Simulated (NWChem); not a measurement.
# AgCl (silver chloride) at BHLYP/6-31G(d)/LANL2DZ (core potential, Cartesian functions)

Wanted: a structure relaxation of AgCl (silver chloride). 

The results are computed with NWChem 7.3.0.

1 further run of the same task is left out (set aside as unsound or not needed).

**Measured values to compare with.**

Huber and Herzberg, Constants of Diatomic Molecules quotes, for the gas: bond length 2.28079 Å.

The results are compared with them further down.

**1. The molecule**

The species is AgCl (2 atoms), meant as a singlet with charge 0. SMILES: `[Cl][Ag]`. All atoms were displaced at random from a relaxed shape. The run starts from this shape.

Bond lengths: Cl1–Ag2 2.230 Å.

**2. A geometry optimisation at BHLYP/6-31G(d)/LANL2DZ (core potential, Cartesian functions)**

agcl.nw

```
start agcl
title "AgCl"
memory total 2200 mb
geometry noautosym
 Cl     0.915888    -0.345175     0.506714
 Ag    -0.959209     0.319715    -0.499798
end
basis cartesian
 * library 6-31G* except Ag
 Ag library "lanl2dz ecp"
end
ecp
 Ag library "lanl2dz ecp"
end
dft
 xc bhlyp
 grid medium
 maxiter 200
 mulliken
 print low
end
driver
 loose
 maxiter 50
end
task dft optimize
```

Launch:

```
$ nwchem agcl.nw > agcl.out
```

Log:

```text
[...]
 **** WARNING Zero Coefficient **** on atom "              Ag"
 angular momentum value: 0  standard basis set name: "lanl2dz ecp"
 input line that generated warning:
   865:       0.0997000              0.0000000              1.1128375
[...]
 d= 0,ls=0.0,diis     1   -605.7993314410 -6.82D+02  4.03D-02  4.07D-01     0.5
[...]
         Total DFT energy =     -605.851081384245
[...]
@    0    -605.85108138  0.0D+00  0.03177  0.03177  0.00000  0.00000      3.0
[...]
         Total DFT energy =     -605.852966595636
[...]
         Total DFT energy =     -605.854495059666
[...]
@    1    -605.85449506 -3.4D-03  0.00443  0.00443  0.05745  0.08369      6.7
[...]
         Total DFT energy =     -605.854581955843
[...]
 d= 0,ls=0.0,diis     4   -605.8545867232 -4.05D-08  4.07D-06  1.03D-08     8.8
         Total DFT energy =     -605.854586723216
      One electron energy =    -1040.618091028291
           Coulomb energy =      404.459713949326
    Exchange-Corr. energy =      -42.224021251958
 Nuclear repulsion energy =       72.527811607707
[...]
      Total Density - Mulliken Population Analysis
     ---------------------------------------------
    Atom       Charge   Shell Charges
 -----------   ------   -------------------------------------------------------
    1 Cl  17    17.44   2.00  1.99  5.98  1.42  3.56  0.59  1.94 -0.03
    2 Ag  19    18.56   2.03  0.29  0.03  5.99  0.18  0.02  8.51  1.51
[...]
                         DFT ENERGY GRADIENTS
    atom               coordinates                        gradient
                 x          y          z           x          y          z
   1 Cl      2.703171  -0.958516   1.451004   -0.000072   0.000025  -0.000039
   2 Ag     -1.042193   0.369551  -0.559427    0.000072  -0.000025   0.000039
[...]
@    2    -605.85458672 -9.2D-05  0.00009  0.00009  0.01187  0.01729      9.6
[...]
      Optimization converged
[...]
@    2    -605.85458672 -9.2D-05  0.00009  0.00009  0.01187  0.01729      9.6
[...]
```

Wall time 11 s (1 thread of Intel Xeon 6975P-C (Granite Rapids), shared host); peak memory 0.12 GiB.

Steps, from the record of the run:

```tsv
step	energy from the first frame kept (eV)
0	0.0000
1	-0.0929
2	-0.0954
```

After the run. Bond lengths: Cl1–Ag2 2.357 Å.

**3. What came out**

Level: BHLYP/6-31G*/LANL2DZ (core potential, Cartesian functions).

| quantity | value |
| --- | --- |
| total energy at the end | -605.85459 Eh |
| bond length | 2.357 Å |

In words: At the final geometry: Bond lengths: Cl1–Ag2 2.357 Å. The optimisation took 3 steps and changed the energy by -0.095 eV. Experiment gives 2.281 Å for the bond length (Huber and Herzberg, Constants of Diatomic Molecules), so the computed value is 0.076 Å (3 %) too high.
